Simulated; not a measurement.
# GaHF (doublet): wB97M-V, B2PLYP, RPA-PBE over vertical spin and charge gaps and displaced geometries, cc-pVDZ

How well do these functionals follow the top wave-function level for GaHF (doublet) over vertical spin and charge gaps and displaced geometries?

Computed with an electronic-structure code, Gaussian basis. Level: cc-pVDZ, all electrons in the functionals, frozen cores in the correlation of double hybrids and RPA.

To be run: wB97M-V, B2PLYP, RPA-PBE, at charge 0, doublet; charge 0, quartet; charge 1, singlet; charge 1, triplet; displaced geometry v1; displaced geometry v2.

34 further runs of the same task are left out: 15 for a known fault of the program, 8 that didn't finish, 11 set aside as unsound or not needed. Runs told in other sessions of the task aren't counted.

### Step 1. The system

The geometry is a PBE0/def2-TZVP stationary point (not a proven minimum). No spin-orbit coupling is included. The filled d shell of Ga may be among the frozen orbitals whatever the setting's name suggests.

3 atoms, charge 0, spin multiplicity 2.

Atoms are counted from 1 here; the program's logs count them from 0.

Bond lengths: F1–Ga2 1.767 Å, Ga2–H3 1.610 Å. Angles: F1–Ga2–H3 114.2°.

No dispersion term is added; wB97M-V holds VV10 nonlocal correlation.

The geometry shown and the zero of energy belong to the point charge 0, doublet. The yardstick, UCCSDT(Q), and other wave-function levels (R restricted, U unrestricted, valence and pair active spaces) come from earlier runs.

### Step 2. wB97M-V, charge 0, doublet

in.yaml

```yaml
crystal:
  periodic: [false, false, false]
  atoms:
    - {symbol: F, position_ang: [0.000000, 0.084867, 1.398020]}
    - {symbol: Ga, position_ang: [0.000000, -0.042993, -0.364625]}
    - {symbol: H, position_ang: [0.000000, 1.374322, -1.128426]}
basis:
  gaussian: {orbitals: cc-pVDZ}
magnetization: {spin_polarized: true, initial_magnetization: 1}
hamiltonian: {xc: {name: wB97M-V}}
output: {forces: true, orbitals: {seedname: orbitals}}
```

The run is started by

```console
> dft run in.yaml --threads 1 --pin off --events-out ev --progress --plain --max-ram 2393MiB
```

Standard output:

```text
Functional definition: wB97M-V
  name "wB97M-V"
  cite "Mardirossian & Head-Gordon, J. Chem. Phys. 144, 214110 (2016) doi:10.1063/1.4952647"
  cite "Becke, J. Chem. Phys. 107, 8554 (1997) doi:10.1063/1.475007"
  cite "Vydrov & Van Voorhis, J. Chem. Phys. 133, 244103 (2010) doi:10.1063/1.3521275"
  # Of w^i u^j: cxij and so on, Table III.
  parameter omega = 0.3/bohr
  parameter cx = 0.15
  parameter cx01 = 1.007
  parameter cx10 = 0.259
  parameter css00 = 0.443
  parameter css04 = -1.437
  parameter css10 = -4.535
  parameter css20 = -3.390
  parameter css43 = 4.278
  parameter cos00 = 1.000
  parameter cos10 = 1.358
  parameter cos20 = 2.924
  parameter cos21 = -8.812
  parameter cos60 = -1.390
  parameter cos61 = 9.142
  parameter b = 6.0
  parameter c = 0.01
  gx(w, u) = 1 - cx + cx01*u + cx10*w
  gss(w, u) = css00 + css04*u^4 + css10*w + css20*w^2 + css43*w^4*u^3
  gos(w, u) = cos00 + cos10*w + (cos20 + cos21*u)*w^2 + (cos60 + cos61*u)*w^6
  exchange = spin_sum(e_x_unif_sr(omega)*gx(b97_w, b97_u_x)) + cx*exact_x_sr(omega) + exact_x_lr(omega)
  correlation = spin_sum(e_c_pw_mod_same_spin*gss(b97_w, b97_u_same))
      + integral(e_c_pw_mod_opposite_spin*gos(b97_w_opposite, b97_u_opposite)) + vv10(b, c)
500 factors; integrals over basis functions are off by at most 8.6e-4 eV
123 factors; integrals over basis functions are off by at most 9.4e-6 eV
mean field evaluation 1: about -55103.9824 eV, gradient 2.5e1 eV
mean field evaluation 2: about -55102.0743 eV, gradient 3.8e1 eV
mean field evaluation 4: about -55106.5186 eV, gradient 4.8e-1 eV
mean field evaluation 8: about -55106.5380 eV, gradient 8.1e-2 eV
mean field evaluation 16: about -55106.5382 eV, gradient 1.7e-4 eV
mean field -55106.53819254 eV, -2025.1279260228 hartree, gradient 3.3e-5 eV, S^2 0.754647; 0 other end points of the search recorded, 0 dependent functions left out
the calculation of the forces begins
reference -55106.53823045 eV, -2025.1279274157 hartree; 21, 20 occupied and 25, 26 virtual orbitals, 500 factors
Total energy: -55106.53823045 eV, -2025.1279274157 hartree
Atom 0 at     0.000000     0.084867     1.398020 Å, force    -0.000000     0.035043     0.299999 eV/Å
Atom 1 at     0.000000    -0.042993    -0.364625 Å, force     0.000000    -0.015817    -0.326878 eV/Å
Atom 2 at     0.000000     1.374322    -1.128426 Å, force    -0.000000    -0.019226     0.026879 eV/Å
Dipole moment:    -0.000000    -0.066220    -0.435551 e Å
```

Wall time 8.5 s (1 thread of Arm Neoverse V1, shared host).

From the report: ⟨S²⟩ of the determinant 0.755 (pure doublet: 0.75).

### Step 3. wB97M-V, charge 0, quartet

in.yaml, as its differences from that of step 2:

```diff
@@ -8,3 +8,3 @@
   gaussian: {orbitals: cc-pVDZ}
-magnetization: {spin_polarized: true, initial_magnetization: 1}
+magnetization: {spin_polarized: true, initial_magnetization: 3}
 hamiltonian: {xc: {name: wB97M-V}}
```

Launched as before.

Standard output:

```text
Functional definition: wB97M-V
  name "wB97M-V"
  cite "Mardirossian & Head-Gordon, J. Chem. Phys. 144, 214110 (2016) doi:10.1063/1.4952647"
  cite "Becke, J. Chem. Phys. 107, 8554 (1997) doi:10.1063/1.475007"
  cite "Vydrov & Van Voorhis, J. Chem. Phys. 133, 244103 (2010) doi:10.1063/1.3521275"
  # Of w^i u^j: cxij and so on, Table III.
  parameter omega = 0.3/bohr
  parameter cx = 0.15
  parameter cx01 = 1.007
  parameter cx10 = 0.259
  parameter css00 = 0.443
  parameter css04 = -1.437
  parameter css10 = -4.535
  parameter css20 = -3.390
  parameter css43 = 4.278
  parameter cos00 = 1.000
  parameter cos10 = 1.358
  parameter cos20 = 2.924
  parameter cos21 = -8.812
  parameter cos60 = -1.390
  parameter cos61 = 9.142
  parameter b = 6.0
  parameter c = 0.01
  gx(w, u) = 1 - cx + cx01*u + cx10*w
  gss(w, u) = css00 + css04*u^4 + css10*w + css20*w^2 + css43*w^4*u^3
  gos(w, u) = cos00 + cos10*w + (cos20 + cos21*u)*w^2 + (cos60 + cos61*u)*w^6
  exchange = spin_sum(e_x_unif_sr(omega)*gx(b97_w, b97_u_x)) + cx*exact_x_sr(omega) + exact_x_lr(omega)
  correlation = spin_sum(e_c_pw_mod_same_spin*gss(b97_w, b97_u_same))
      + integral(e_c_pw_mod_opposite_spin*gos(b97_w_opposite, b97_u_opposite)) + vv10(b, c)
500 factors; integrals over basis functions are off by at most 8.6e-4 eV
123 factors; integrals over basis functions are off by at most 9.4e-6 eV
mean field evaluation 1: about -55099.4878 eV, gradient 1.0e1 eV
mean field evaluation 2: about -55099.7295 eV, gradient 1.1e1 eV
mean field evaluation 4: about -55100.2723 eV, gradient 1.4e0 eV
mean field evaluation 8: about -55100.3436 eV, gradient 1.3e-1 eV
mean field evaluation 16: about -55100.3446 eV, gradient 4.0e-3 eV
mean field evaluation 32: about -55099.3422 eV, gradient 7.4e0 eV
mean field -55100.34464902 eV, -2024.9003174964 hartree, gradient 2.4e-5 eV, S^2 3.758826; 3 other end points of the search recorded, 0 dependent functions left out
the calculation of the forces begins
reference -55100.34468372 eV, -2024.9003187718 hartree; 22, 19 occupied and 24, 27 virtual orbitals, 500 factors
Total energy: -55100.34468372 eV, -2024.9003187718 hartree
Atom 0 at     0.000000     0.084867     1.398020 Å, force    -0.000000     0.788480     1.245612 eV/Å
Atom 1 at     0.000000    -0.042993    -0.364625 Å, force     0.000000    -3.446641    -0.681334 eV/Å
Atom 2 at     0.000000     1.374322    -1.128426 Å, force    -0.000000     2.658161    -0.564279 eV/Å
Dipole moment:    -0.000000     0.272084    -0.403483 e Å
```

It took 11 s on 1 thread of Arm Neoverse V1, shared host.

From the report: ⟨S²⟩ of the determinant 3.759 (pure quartet: 3.75).

From charge 0, doublet: +597.6 kJ/mol.

### Step 4. wB97M-V, charge 1, singlet

in.yaml, as its differences from that of step 3:

```diff
@@ -8,3 +8,3 @@
   gaussian: {orbitals: cc-pVDZ}
-magnetization: {spin_polarized: true, initial_magnetization: 3}
+total_charge: 1
 hamiltonian: {xc: {name: wB97M-V}}
```

Same command.

Standard output:

```text
Functional definition: wB97M-V
  name "wB97M-V"
  cite "Mardirossian & Head-Gordon, J. Chem. Phys. 144, 214110 (2016) doi:10.1063/1.4952647"
  cite "Becke, J. Chem. Phys. 107, 8554 (1997) doi:10.1063/1.475007"
  cite "Vydrov & Van Voorhis, J. Chem. Phys. 133, 244103 (2010) doi:10.1063/1.3521275"
  # Of w^i u^j: cxij and so on, Table III.
  parameter omega = 0.3/bohr
  parameter cx = 0.15
  parameter cx01 = 1.007
  parameter cx10 = 0.259
  parameter css00 = 0.443
  parameter css04 = -1.437
  parameter css10 = -4.535
  parameter css20 = -3.390
  parameter css43 = 4.278
  parameter cos00 = 1.000
  parameter cos10 = 1.358
  parameter cos20 = 2.924
  parameter cos21 = -8.812
  parameter cos60 = -1.390
  parameter cos61 = 9.142
  parameter b = 6.0
  parameter c = 0.01
  gx(w, u) = 1 - cx + cx01*u + cx10*w
  gss(w, u) = css00 + css04*u^4 + css10*w + css20*w^2 + css43*w^4*u^3
  gos(w, u) = cos00 + cos10*w + (cos20 + cos21*u)*w^2 + (cos60 + cos61*u)*w^6
  exchange = spin_sum(e_x_unif_sr(omega)*gx(b97_w, b97_u_x)) + cx*exact_x_sr(omega) + exact_x_lr(omega)
  correlation = spin_sum(e_c_pw_mod_same_spin*gss(b97_w, b97_u_same))
      + integral(e_c_pw_mod_opposite_spin*gos(b97_w_opposite, b97_u_opposite)) + vv10(b, c)
498 factors; integrals over basis functions are off by at most 8.6e-4 eV
123 factors; integrals over basis functions are off by at most 9.4e-6 eV
mean field evaluation 1: about -55083.6815 eV, gradient 8.8e1 eV
mean field evaluation 2: about -54954.2247 eV, gradient 2.3e2 eV
mean field evaluation 4: about -55097.6108 eV, gradient 1.9e0 eV
mean field evaluation 8: about -55097.6441 eV, gradient 5.2e-1 eV
mean field evaluation 16: about -55097.6450 eV, gradient 4.3e-5 eV
mean field -55097.64504731 eV, -2024.8011089634 hartree, gradient 4.2e-5 eV, S^2 0.000000; 0 other end points of the search recorded, 0 dependent functions left out
the calculation of the forces begins
reference -55097.64508800 eV, -2024.8011104587 hartree; 20, 20 occupied and 26, 26 virtual orbitals, 498 factors
Total energy: -55097.64508800 eV, -2024.8011104587 hartree
Atom 0 at     0.000000     0.084867     1.398020 Å, force    -0.000000    -0.953914    -1.359125 eV/Å
Atom 1 at     0.000000    -0.042993    -0.364625 Å, force     0.000000     2.082594     1.814598 eV/Å
Atom 2 at     0.000000     1.374322    -1.128426 Å, force    -0.000000    -1.128680    -0.455473 eV/Å
Dipole moment:    -0.000000    -0.196501    -0.937010 e Å
```

Run time: 4.7 s. Hardware: 1 thread of Arm Neoverse V1, shared host.

From charge 0, doublet: +858.1 kJ/mol.

### Step 5. wB97M-V, charge 1, triplet

in.yaml, as its differences from that of step 4:

```diff
@@ -9,3 +9,4 @@
 total_charge: 1
+magnetization: {spin_polarized: true, initial_magnetization: 2}
 hamiltonian: {xc: {name: wB97M-V}}
-output: {forces: true, orbitals: {seedname: orbitals}}
+output: {orbitals: {seedname: orbitals}}
```

Launched as before.

Standard output:

```text
Functional definition: wB97M-V
  name "wB97M-V"
  cite "Mardirossian & Head-Gordon, J. Chem. Phys. 144, 214110 (2016) doi:10.1063/1.4952647"
  cite "Becke, J. Chem. Phys. 107, 8554 (1997) doi:10.1063/1.475007"
  cite "Vydrov & Van Voorhis, J. Chem. Phys. 133, 244103 (2010) doi:10.1063/1.3521275"
  # Of w^i u^j: cxij and so on, Table III.
  parameter omega = 0.3/bohr
  parameter cx = 0.15
  parameter cx01 = 1.007
  parameter cx10 = 0.259
  parameter css00 = 0.443
  parameter css04 = -1.437
  parameter css10 = -4.535
  parameter css20 = -3.390
  parameter css43 = 4.278
  parameter cos00 = 1.000
  parameter cos10 = 1.358
  parameter cos20 = 2.924
  parameter cos21 = -8.812
  parameter cos60 = -1.390
  parameter cos61 = 9.142
  parameter b = 6.0
  parameter c = 0.01
  gx(w, u) = 1 - cx + cx01*u + cx10*w
  gss(w, u) = css00 + css04*u^4 + css10*w + css20*w^2 + css43*w^4*u^3
  gos(w, u) = cos00 + cos10*w + (cos20 + cos21*u)*w^2 + (cos60 + cos61*u)*w^6
  exchange = spin_sum(e_x_unif_sr(omega)*gx(b97_w, b97_u_x)) + cx*exact_x_sr(omega) + exact_x_lr(omega)
  correlation = spin_sum(e_c_pw_mod_same_spin*gss(b97_w, b97_u_same))
      + integral(e_c_pw_mod_opposite_spin*gos(b97_w_opposite, b97_u_opposite)) + vv10(b, c)
499 factors; integrals over basis functions are off by at most 8.6e-4 eV
123 factors; integrals over basis functions are off by at most 9.4e-6 eV
mean field evaluation 1: about -55079.3702 eV, gradient 6.1e1 eV
mean field evaluation 2: about -54955.4920 eV, gradient 1.7e2 eV
mean field evaluation 4: about -55093.8021 eV, gradient 4.6e0 eV
mean field evaluation 8: about -55093.9928 eV, gradient 4.0e-1 eV
mean field evaluation 16: about -55094.0018 eV, gradient 1.8e-2 eV
mean field evaluation 32: about -55093.6900 eV, gradient 1.2e0 eV
mean field -55094.00186244 eV, -2024.6672243889 hartree, gradient 1.9e-5 eV, S^2 2.016442; 3 other end points of the search recorded, 0 dependent functions left out
reference -55094.00189986 eV, -2024.6672257641 hartree; 21, 19 occupied and 25, 27 virtual orbitals, 499 factors
Total energy: -55094.00189986 eV, -2024.6672257641 hartree
```

It took 10 s on 1 thread of Arm Neoverse V1, shared host.

From the report: ⟨S²⟩ of the determinant 2.016 (pure triplet: 2.00).

From charge 0, doublet: +1209.6 kJ/mol.

### Step 6. wB97M-V, displaced geometry v1

in.yaml

```yaml
crystal:
  periodic: [false, false, false]
  atoms:
    - {symbol: F, position_ang: [0.000118, 0.096926, 1.407290]}
    - {symbol: Ga, position_ang: [-0.000715, -0.047077, -0.366508]}
    - {symbol: H, position_ang: [0.047249, 1.429548, -1.172922]}
basis:
  gaussian: {orbitals: cc-pVDZ}
magnetization: {spin_polarized: true, initial_magnetization: 1}
hamiltonian: {xc: {name: wB97M-V}}
output: {orbitals: {seedname: orbitals}}
```

Launched as before.

Standard output:

```text
Functional definition: wB97M-V
  name "wB97M-V"
  cite "Mardirossian & Head-Gordon, J. Chem. Phys. 144, 214110 (2016) doi:10.1063/1.4952647"
  cite "Becke, J. Chem. Phys. 107, 8554 (1997) doi:10.1063/1.475007"
  cite "Vydrov & Van Voorhis, J. Chem. Phys. 133, 244103 (2010) doi:10.1063/1.3521275"
  # Of w^i u^j: cxij and so on, Table III.
  parameter omega = 0.3/bohr
  parameter cx = 0.15
  parameter cx01 = 1.007
  parameter cx10 = 0.259
  parameter css00 = 0.443
  parameter css04 = -1.437
  parameter css10 = -4.535
  parameter css20 = -3.390
  parameter css43 = 4.278
  parameter cos00 = 1.000
  parameter cos10 = 1.358
  parameter cos20 = 2.924
  parameter cos21 = -8.812
  parameter cos60 = -1.390
  parameter cos61 = 9.142
  parameter b = 6.0
  parameter c = 0.01
  gx(w, u) = 1 - cx + cx01*u + cx10*w
  gss(w, u) = css00 + css04*u^4 + css10*w + css20*w^2 + css43*w^4*u^3
  gos(w, u) = cos00 + cos10*w + (cos20 + cos21*u)*w^2 + (cos60 + cos61*u)*w^6
  exchange = spin_sum(e_x_unif_sr(omega)*gx(b97_w, b97_u_x)) + cx*exact_x_sr(omega) + exact_x_lr(omega)
  correlation = spin_sum(e_c_pw_mod_same_spin*gss(b97_w, b97_u_same))
      + integral(e_c_pw_mod_opposite_spin*gos(b97_w_opposite, b97_u_opposite)) + vv10(b, c)
500 factors; integrals over basis functions are off by at most 9.6e-4 eV
123 factors; integrals over basis functions are off by at most 1.0e-5 eV
mean field evaluation 1: about -55103.9237 eV, gradient 2.5e1 eV
mean field evaluation 2: about -55101.8664 eV, gradient 3.9e1 eV
mean field evaluation 4: about -55106.4928 eV, gradient 4.9e-1 eV
mean field evaluation 8: about -55106.5119 eV, gradient 8.5e-2 eV
mean field evaluation 16: about -55106.5122 eV, gradient 2.2e-4 eV
mean field -55106.51219574 eV, -2025.1269706580 hartree, gradient 4.3e-5 eV, S^2 0.756142; 0 other end points of the search recorded, 0 dependent functions left out
reference -55106.51223361 eV, -2025.1269720495 hartree; 21, 20 occupied and 25, 26 virtual orbitals, 500 factors
Total energy: -55106.51223361 eV, -2025.1269720495 hartree
```

It took 7.5 s on 1 thread of Arm Neoverse V1, shared host.

From the report: ⟨S²⟩ of the determinant 0.756 (pure doublet: 0.75).

From charge 0, doublet: +2.5 kJ/mol.

### Step 7. wB97M-V, displaced geometry v2

in.yaml

```yaml
crystal:
  periodic: [false, false, false]
  atoms:
    - {symbol: F, position_ang: [0.129105, 0.078631, 1.388973]}
    - {symbol: Ga, position_ang: [-0.035770, -0.040855, -0.362079]}
    - {symbol: H, position_ang: [0.040851, 1.344036, -1.134060]}
basis:
  gaussian: {orbitals: cc-pVDZ}
magnetization: {spin_polarized: true, initial_magnetization: 1}
hamiltonian: {xc: {name: wB97M-V}}
output: {forces: true, orbitals: {seedname: orbitals}}
```

The command is unchanged.

Standard output:

```text
Functional definition: wB97M-V
  name "wB97M-V"
  cite "Mardirossian & Head-Gordon, J. Chem. Phys. 144, 214110 (2016) doi:10.1063/1.4952647"
  cite "Becke, J. Chem. Phys. 107, 8554 (1997) doi:10.1063/1.475007"
  cite "Vydrov & Van Voorhis, J. Chem. Phys. 133, 244103 (2010) doi:10.1063/1.3521275"
  # Of w^i u^j: cxij and so on, Table III.
  parameter omega = 0.3/bohr
  parameter cx = 0.15
  parameter cx01 = 1.007
  parameter cx10 = 0.259
  parameter css00 = 0.443
  parameter css04 = -1.437
  parameter css10 = -4.535
  parameter css20 = -3.390
  parameter css43 = 4.278
  parameter cos00 = 1.000
  parameter cos10 = 1.358
  parameter cos20 = 2.924
  parameter cos21 = -8.812
  parameter cos60 = -1.390
  parameter cos61 = 9.142
  parameter b = 6.0
  parameter c = 0.01
  gx(w, u) = 1 - cx + cx01*u + cx10*w
  gss(w, u) = css00 + css04*u^4 + css10*w + css20*w^2 + css43*w^4*u^3
  gos(w, u) = cos00 + cos10*w + (cos20 + cos21*u)*w^2 + (cos60 + cos61*u)*w^6
  exchange = spin_sum(e_x_unif_sr(omega)*gx(b97_w, b97_u_x)) + cx*exact_x_sr(omega) + exact_x_lr(omega)
  correlation = spin_sum(e_c_pw_mod_same_spin*gss(b97_w, b97_u_same))
      + integral(e_c_pw_mod_opposite_spin*gos(b97_w_opposite, b97_u_opposite)) + vv10(b, c)
500 factors; integrals over basis functions are off by at most 8.4e-4 eV
123 factors; integrals over basis functions are off by at most 9.2e-6 eV
mean field evaluation 1: about -55103.9913 eV, gradient 2.5e1 eV
mean field evaluation 2: about -55102.1355 eV, gradient 3.8e1 eV
mean field evaluation 4: about -55106.5143 eV, gradient 4.8e-1 eV
mean field evaluation 8: about -55106.5338 eV, gradient 8.0e-2 eV
mean field evaluation 16: about -55106.5340 eV, gradient 1.5e-4 eV
mean field -55106.53403355 eV, -2025.1277731827 hartree, gradient 3.1e-5 eV, S^2 0.754257; 0 other end points of the search recorded, 0 dependent functions left out
the calculation of the forces begins
reference -55106.53407147 eV, -2025.1277745763 hartree; 21, 20 occupied and 25, 26 virtual orbitals, 500 factors
Total energy: -55106.53407147 eV, -2025.1277745763 hartree
Atom 0 at     0.129105     0.078631     1.388973 Å, force     0.041868     0.054962     0.415291 eV/Å
Atom 1 at    -0.035770    -0.040855    -0.362079 Å, force    -0.056517    -0.266748    -0.330898 eV/Å
Atom 2 at     0.040851     1.344036    -1.134060 Å, force     0.014649     0.211786    -0.084392 eV/Å
Dipole moment:    -0.043191    -0.054266    -0.431318 e Å
```

Run time: 8.5 s. Hardware: 1 thread of Arm Neoverse V1, shared host.

From the report: ⟨S²⟩ of the determinant 0.754 (pure doublet: 0.75).

From charge 0, doublet: +0.4 kJ/mol.

### Step 8. B2PLYP, charge 0, doublet

in.yaml

```yaml
crystal:
  periodic: [false, false, false]
  atoms:
    - {symbol: F, position_ang: [0.000000, 0.084867, 1.398020]}
    - {symbol: Ga, position_ang: [0.000000, -0.042993, -0.364625]}
    - {symbol: H, position_ang: [0.000000, 1.374322, -1.128426]}
basis:
  gaussian: {orbitals: cc-pVDZ}
magnetization: {spin_polarized: true, initial_magnetization: 1}
hamiltonian: {xc: {name: B2PLYP}}
correlation: {electrons: outside_noble_gas}
```

Same command.

Standard output:

```text
Functional definition: B2PLYP
  name "B2PLYP"
  cite "Grimme, J. Chem. Phys. 124, 034108 (2006) doi:10.1063/1.2148954"
  cite "Becke, Phys. Rev. A 38, 3098 (1988) doi:10.1103/PhysRevA.38.3098"
  cite "Lee, Yang & Parr, Phys. Rev. B 37, 785 (1988) doi:10.1103/PhysRevB.37.785"
  parameter a = 0.53
  parameter c = 0.27
  exchange = (1 - a)*b88_x + a*exact_x
  correlation = (1 - c)*lyp_c + c*(mp2_os + mp2_ss)
500 factors; integrals over basis functions are off by at most 8.6e-4 eV
mean field evaluation 1: about -55092.4853 eV, gradient 2.4e1 eV
mean field evaluation 2: about -55092.4944 eV, gradient 2.4e1 eV
mean field evaluation 4: about -55094.6800 eV, gradient 1.1e0 eV
mean field evaluation 8: about -55094.7046 eV, gradient 5.4e-2 eV
mean field evaluation 16: about -55094.7047 eV, gradient 1.4e-4 eV
mean field -55094.70469275 eV, -2024.6930529266 hartree, gradient 1.5e-6 eV, S^2 0.758517; 0 other end points of the search recorded, 0 dependent functions left out
15 core orbitals not correlated, not the lowest: weight in the atoms' cores, before any rotation towards them, 0.961 or more for the frozen orbitals, at most 0.041 for the correlated occupied ones
reference -55094.70481184 eV, -2024.6930573029 hartree; 6, 5 occupied and 25, 26 virtual orbitals, 500 factors
second order -8.00819931 eV of doubles, -0.00000000 eV of singles
Total energy: -55096.86702565 eV, -2024.7725171950 hartree
```

Run time: 1.8 s. Hardware: 1 thread of Arm Neoverse V1, shared host.

From the report: ⟨S²⟩ of the determinant 0.759 (pure doublet: 0.75).

### Step 9. B2PLYP, charge 0, quartet

in.yaml, as its differences from that of step 8:

```diff
@@ -8,3 +8,3 @@
   gaussian: {orbitals: cc-pVDZ}
-magnetization: {spin_polarized: true, initial_magnetization: 1}
+magnetization: {spin_polarized: true, initial_magnetization: 3}
 hamiltonian: {xc: {name: B2PLYP}}
```

Same command.

Standard output:

```text
Functional definition: B2PLYP
  name "B2PLYP"
  cite "Grimme, J. Chem. Phys. 124, 034108 (2006) doi:10.1063/1.2148954"
  cite "Becke, Phys. Rev. A 38, 3098 (1988) doi:10.1103/PhysRevA.38.3098"
  cite "Lee, Yang & Parr, Phys. Rev. B 37, 785 (1988) doi:10.1103/PhysRevB.37.785"
  parameter a = 0.53
  parameter c = 0.27
  exchange = (1 - a)*b88_x + a*exact_x
  correlation = (1 - c)*lyp_c + c*(mp2_os + mp2_ss)
500 factors; integrals over basis functions are off by at most 8.6e-4 eV
mean field evaluation 1: about -55087.8694 eV, gradient 1.1e1 eV
mean field evaluation 2: about -55087.8859 eV, gradient 1.1e1 eV
mean field evaluation 4: about -55088.6533 eV, gradient 3.4e0 eV
mean field evaluation 8: about -55088.7704 eV, gradient 5.0e-1 eV
mean field evaluation 16: about -55088.7801 eV, gradient 2.3e-3 eV
mean field evaluation 32: about -55087.3936 eV, gradient 1.2e1 eV
mean field -55088.78012949 eV, -2024.4753292425 hartree, gradient 1.2e-6 eV, S^2 3.763275; 4 other end points of the search recorded, 0 dependent functions left out
15 core orbitals not correlated, not the lowest: weight in the atoms' cores, before any rotation towards them, 0.975 or more for the frozen orbitals, at most 0.038 for the correlated occupied ones
reference -55088.78025003 eV, -2024.4753336721 hartree; 7, 4 occupied and 24, 27 virtual orbitals, 500 factors
second order -7.58115507 eV of doubles, -0.00000000 eV of singles
Total energy: -55090.82716189 eV, -2024.5505562958 hartree
```

Run time: 2.7 s. Hardware: 1 thread of Arm Neoverse V1, shared host.

From the report: ⟨S²⟩ of the determinant 3.763 (pure quartet: 3.75).

From charge 0, doublet: +582.8 kJ/mol.

[end of part 1 of 2]
